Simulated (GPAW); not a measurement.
Here is a GPAW 26.7.0 calculation.

The input run.py:

```python
from ase import Atoms
from ase.filters import FrechetCellFilter
from ase.io import write
from ase.optimize import BFGS
from gpaw import GPAW, PW, setup_paths

setup_paths.insert(0, '.')

atoms = Atoms(['Sb', 'Sb', 'Sb', 'In'],
              cell=[[0.0, 3.794555, 3.794555],
                    [3.794555, 0.0, 3.794555],
                    [3.794555, 3.794555, 0.0]],
              scaled_positions=[[0.5, 0.5, 0.5],
                                [0.75, 0.75, 0.75],
                                [0.25, 0.25, 0.25],
                                [0.0, 0.0, 0.0]],
              pbc=True)

calc = GPAW(mode=PW(600),
            xc='PBEsol',
            kpts={'size': (5, 5, 5), 'gamma': True},
            occupations={'name': 'fermi-dirac', 'width': 0.05},
            nbands=45,
            convergence={'density': 1e-05, 'forces': 0.0001},
            maxiter=150,
            txt='gpaw.txt')
atoms.calc = calc
opt = BFGS(FrechetCellFilter(atoms), trajectory='relax.traj', logfile='-')
done = opt.run(fmax=0.02, steps=60)
calc.write('gs.gpw')
write('result.traj', atoms)
print('Converged:', done)
print('Cell:', atoms.cell.cellpar().round(4))
print('Volume:', round(atoms.get_volume(), 4))
print(atoms.get_scaled_positions().round(5))
```

Potentials or basis: PAW data sets generated in the run's folder for this functional, pw.

The run is started by

```sh
$ gpaw-setup -f PBEsol In Sb
$ OMP_NUM_THREADS=1 python run.py
```

Problem. Estimate the space group after relaxing (to 0.05 Å).

Solution. Fm-3m (No. 225).

Problem. What does it give for the relaxed volume?

Solution. 25.68 Å³/atom.

Problem. Predict the relaxed cell.

Solution. a = 5.257 Å, b = 5.257 Å, c = 5.257 Å, α = 60.00°, β = 60.00°, γ = 60.00°.

Problem. What does it give for the band gap on the k mesh?

Solution. None (metal or under the smearing width).

Final structure:
```
Sb In
1.0
     0.00000    3.71736    3.71736
     3.71736    0.00000    3.71736
     3.71736    3.71736    0.00000
Sb In
3 1
Direct
  0.50000 0.50000 0.50000
  0.75000 0.75000 0.75000
  0.25000 0.25000 0.25000
  0.00000 0.00000 0.00000
```

Caveat: the real-space grid changes only in steps as the cell moves. Spin-orbit coupling is left out, which matters for the levels of Sb.

The PBEsol cell relaxation behind this (4 atoms in its input) took 1.8 min of wall time on one thread of Arm Neoverse V2. The host was shared with other jobs.
